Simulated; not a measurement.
Geometry optimisation, DFT PBEsol, scalar-relativistic, plane waves, PAW.

input.yaml

```yaml
crystal:
  lattice:
    - [0.0, 3.916, 3.916]
    - [3.916, 0.0, 3.916]
    - [3.916, 3.916, 0.0]
  atoms:
    - { symbol: Mg, position: [0.0, 0.0, 0.0] }
    - { symbol: O, position: [0.25, 0.25, 0.25] }
    - { symbol: Mg, position: [0.0, 0.0, 0.5] }
    - { symbol: O, position: [0.25, 0.25, 0.75] }
    - { symbol: Mg, position: [0.0, 0.5, 0.0] }
    - { symbol: O, position: [0.25, 0.75, 0.25] }
    - { symbol: Mg, position: [0.0, 0.5, 0.5] }
    - { symbol: O, position: [0.25, 0.75, 0.75] }
    - { symbol: Mg, position: [0.5, 0.0, 0.0] }
    - { symbol: O, position: [0.75, 0.25, 0.25] }
    - { symbol: Mg, position: [0.5, 0.0, 0.5] }
    - { symbol: O, position: [0.75, 0.25, 0.75] }
    - { symbol: Mg, position: [0.5, 0.5, 0.0] }
    - { symbol: O, position: [0.75, 0.75, 0.25] }
    - { symbol: Mg, position: [0.5, 0.5, 0.5] }
    - { symbol: O, position: [0.75, 0.75, 0.75] }
    - { symbol: Li, position: [0.87645225, 0.85981821, -0.11560386], spin: 1.0 }
magnetization:
  spin_polarized: true
basis:
  ecutwfc: 420.0
kpoints:
  mp_grid: { grid: [2, 2, 2] }
hamiltonian:
  xc: pbesol
  pseudopotentials: { kind: paw, paw: { folder: soft_1 } }
scf:
  occupations: { method: gaussian, width: 0.05 }
  lower_state_search: "off"
relax:
  f_tol: 0.03
  max_steps: 60
  adjacent_minimum: "off"
```

Launched with:

```bash
$ dft run input.yaml --threads 2 --pin off --max-ram 5120MiB --backend cpu --events-out ev --progress --plain --runs-dir out
```

Where does it end, and by what steps?

The run converged. The force dipped under the threshold on the way, but the program's further checks kept it going. Limits of this set-up: coarse k mesh, PAW files made for another functional. After 17 steps the energy has fallen by 1.749 eV; Mg5 moved furthest, 0.16 Å.

| step | energy less start (eV) | largest force component (eV/Å) | accepted |
| --- | --- | --- | --- |
| 0 | 0.0000 | 3.848 | yes |
| 1 | -0.8300 | 2.747 | yes |
| 2 | -1.7063 | 0.394 | yes |
| 3 | -1.7440 | 0.081 | yes |
| 4 | -1.7252 | 0.330 | no |
| 5 | -1.7431 | 0.145 | no |
| 6 | -1.7464 | 0.022 | yes |
| 7 | -1.7466 | 0.026 | yes |
| 8 | -1.7470 | 0.030 | yes |
| 9 | -1.7477 | 0.026 | yes |
| 10 | -1.7477 | 0.026 | yes |
| 11 | -1.7439 | 0.162 | no |
| 12 | -1.7482 | 0.026 | yes |
| 13 | -1.7398 | 0.172 | no |
| 14 | -1.7486 | 0.021 | yes |
| 15 | -1.7478 | 0.067 | no |
| 16 | -1.7489 | 0.014 | yes |
| 17 | -1.7489 | 0.021 | yes |

```xyz
17
Lattice="0.0000 3.9160 3.9160 3.9160 0.0000 3.9160 3.9160 3.9160 0.0000" Properties=species:S:1:pos:R:3
Mg 0.084 0.086 0.093
O 1.980 1.985 1.977
Mg 1.872 1.873 0.085
O 3.889 3.893 1.980
Mg 1.861 0.089 1.869
O 3.894 1.984 3.890
Mg 3.915 1.967 1.952
O 5.887 3.907 3.899
Mg 0.084 1.864 1.871
O 1.980 3.897 3.888
Mg 1.963 3.920 1.953
O 3.902 5.890 3.899
Mg 1.956 1.961 3.912
O 3.901 3.906 5.883
Mg 3.916 3.921 3.906
O 5.887 5.891 5.883
Li 2.935 2.939 6.851
```

Whether the end is a true minimum wasn't checked by a vibrational analysis.

The run took 120 s on 2 threads of Arm Neoverse V1, with other jobs on the host, peak memory 0.48 GiB.
